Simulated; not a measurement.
# TiC: random packings, part 2 of 2

Aim: for TiC, see where random packings of this composition relax to.

DFT PBE, scalar-relativistic, plane waves, PAW.

### Step 5. The final cell at tighter settings

The COD entry's cell or inner coordinates are ideal or old and differ from later refinements, so a difference from it is no clean test against experiment.

input.yaml

```yaml
crystal:
  lattice:
    - [5.267571, -0.016173, -0.319575]
    - [-0.043548, 5.340065, -0.086544]
    - [-0.293528, -0.076159, 5.488709]
  atoms:
    - { symbol: Ti, position: [0.521229097, 0.346337889, 0.3379734251] }
    - { symbol: Ti, position: [0.7638469508, 0.9638743019, 0.731982163] }
    - { symbol: Ti, position: [0.2374734108, 0.7773547267, 0.5443752038] }
    - { symbol: Ti, position: [0.4060598462, 0.374873293, 0.841409661] }
    - { symbol: Ti, position: [0.0406881164, 0.2524258978, 0.4432521752] }
    - { symbol: Ti, position: [0.3635208498, 0.8777978227, 0.0847863552] }
    - { symbol: Ti, position: [0.9067704773, 0.5743474544, 0.0816739557] }
    - { symbol: C, position: [0.7772490634, 0.4120843461, 0.7046362215] }
    - { symbol: C, position: [0.8435264672, 0.5997250024, 0.5150873681] }
    - { symbol: C, position: [0.7380540743, 0.9879112884, 0.2849165686] }
    - { symbol: C, position: [0.1036688538, 0.2044345032, 0.0672664682] }
    - { symbol: C, position: [0.6304394967, 0.760942767, 0.3997580148] }
    - { symbol: C, position: [0.0188585951, 0.294179642, 0.8199662102] }
    - { symbol: C, position: [0.9911837508, 0.9626062124, 0.173196416] }
basis:
  ecutwfc: 420
kpoints:
  mp_grid: { grid: [6, 6, 6] }
hamiltonian:
  xc: pbe
scf:
  occupations: { method: gaussian, width: 0.1 }
  n_extra_bands: 8
output:
  forces: true
  stress: true
  eigenvalues: true
  populations: true
  dos:
    method: { smearing: { sigma: 0.1, scheme: gaussian } }
    projected: true
    de: 0.02
```

Command:

```sh
dft run input.yaml --threads 2 --pin off --max-ram 4096MiB --backend cpu --events-out ev --progress --plain --runs-dir out
```

The log of the run, cut to the lines that bear on the results:

```text
Warning: RAYON_NUM_THREADS=2 ignored (pool sized by the plan → 2); use --threads N
scf.n_extra_bands = 8 over 56 filled bands (N_el = 112.0): the run solves 64 bands
[...]
Pseudopotentials: kind: paw
Pseudopotential: Ti, paw, valence charge 12, recommended cutoff 420 eV (normal), Ti.paw
Pseudopotential: C, paw, valence charge 4, recommended cutoff 420 eV (normal), C.paw
Functional definition: PBE
[...]
Crystal: 14 atoms, lattice volume = 153.852 Å³
Basis set: ecut = 420 eV, 2993 PW (Γ), exchange–correlation on 72×72×80 points (8 copies of the dense FFT grid, shifted against one another)
Bands: 64, of which v1, the nominal top of the filled ones, is band 56 counted from 1 (55 counted from 0)
Symmetry: 1 space group operations
Space group: P1 (ITA 1), of the structure as read, at distance tolerance 5.4e-5 Å
k-points: 112 of 216 (time reversal used)
[...]
  atom   3  Ti     0.03730619     0.05421046     0.01799154
  atom   4  Ti     0.05793822    -0.02679529     0.01054349
  atom   5  Ti    -0.00859925    -0.01687471     0.00186732
  atom   6  Ti    -0.06084871     0.00046007    -0.00396204
  atom   7  Ti     0.02154595    -0.00729809     0.03338612
  atom   8  C      0.00013678     0.03237157     0.03270549
[...]
--- Stress (GPa, compression-positive) ---
       -0.000698      -0.079235       0.053361
       -0.079235      -0.159959      -0.130409
        0.053361      -0.130409       0.129639
  P = ⅓ Tr σ = -0.0103 GPa (-0.103 kbar)
--- Band table (eV; the first three rows and the last of 112) ---
[...]
--- Löwdin populations: 14 sites ---
  site symbol       q [e]
     0     Ti     11.4926
     1     Ti     11.3778
     2     Ti     11.4634
     3     Ti     11.5490
     4     Ti     11.5036
     5     Ti     11.5329
     6     Ti     11.3901
     7      C      4.4283
     8      C      4.4198
     9      C      4.3927
    10      C      4.4260
    11      C      4.4408
    12      C      4.4021
    13      C      4.4571
  spilling = 0.006464 (of n_electrons = 112.000000)
```

Wall time 37 s (2 threads of Intel Xeon 6975P-C (Granite Rapids), shared host); peak memory 0.98 GiB.

Site by site:

```tsv
atom	Löwdin electrons
Ti1	11.49
Ti2	11.38
Ti3	11.46
Ti4	11.55
Ti5	11.50
Ti6	11.53
Ti7	11.39
C8	4.43
C9	4.42
C10	4.39
C11	4.43
C12	4.44
C13	4.40
C14	4.46
```

The Löwdin counts miss 0.72 of the 112 electrons, which the atomic orbitals do not span, so they are no charges.

From dos.tsv and pdos.tsv, broadened by 0.1 eV: states an atom by window (eV from the Fermi level), up to where the solved bands end:

```tsv
from	to	total	Ti 3d	C 2p	Ti 4s	C 2s	Ti 3p
-8	-7	0.288	0.027	0.199	0.024	0.025	0.004
-7	-6	0.296	0.041	0.205	0.017	0.022	0.005
-6	-5	0.310	0.057	0.210	0.014	0.021	0.005
-5	-4	0.248	0.057	0.153	0.018	0.014	0.003
-4	-3	0.318	0.096	0.172	0.029	0.013	0.003
-3	-2	0.452	0.210	0.176	0.041	0.013	0.004
-2	-1	0.549	0.368	0.100	0.056	0.008	0.004
-1	0	0.620	0.501	0.051	0.037	0.007	0.003
0	1	0.638	0.549	0.043	0.018	0.007	0.002
```

The projections are the largest ones alone and need not add up to the total; deeper states lie under the table's range.

In this step's main run the largest force is 0.07 eV/Å and the pressure 0.0 GPa.

Neighbours within 1.2 times the sum of the covalent radii:

```tsv
atom → neighbour	mean count	mean length (Å)	spread (Å)
Ti → Ti	10.57	3.10	0.32
Ti → C	5.00	2.30	0.17
C → Ti	5.00	2.30	0.17
C → C	2.00	1.52	0.03
```

Coordination numbers: Ti 14-fold × 2, 15-fold × 2, 16-fold × 1, 17-fold × 1, 18-fold × 1; C 6-fold × 1, 7-fold × 5, 8-fold × 1.

```
energy over the crystal (meV/atom) : 805
volume over the crystal's (ratio)  : 1.081
gap on the mesh (eV)               : 0.00
```

### Step 6. Summary of results

What follows sums up all 2 parts.

| quantity | value |
| --- | --- |
| atoms packed at random at 1.00 times the crystal's volume (run before this session) | energy over the crystal 695 meV/atom; volume over the crystal's 1.121; gap on the mesh 0.00 eV |
| atoms packed at random at 1.00 times the crystal's volume (run before this session) | energy over the crystal 877 meV/atom; volume over the crystal's 1.137; gap on the mesh 0.00 eV |
| atoms packed at random at 1.00 times the crystal's volume | energy over the crystal 805 meV/atom; volume over the crystal's 1.081; gap on the mesh 0.00 eV |

What this shows: The cells end 695 to 877 meV/atom above the crystal (Fm-3m): relaxation stops in the nearest minimum, well above the ordered state. In the last cell 2 of 7 Ti atoms have 15 neighbours. One draw a cell, in a box small enough for each atom to feel its images: these are samples, not averages. The crystal stands on its own mesh, so a few meV/atom of the differences may come from the meshes.
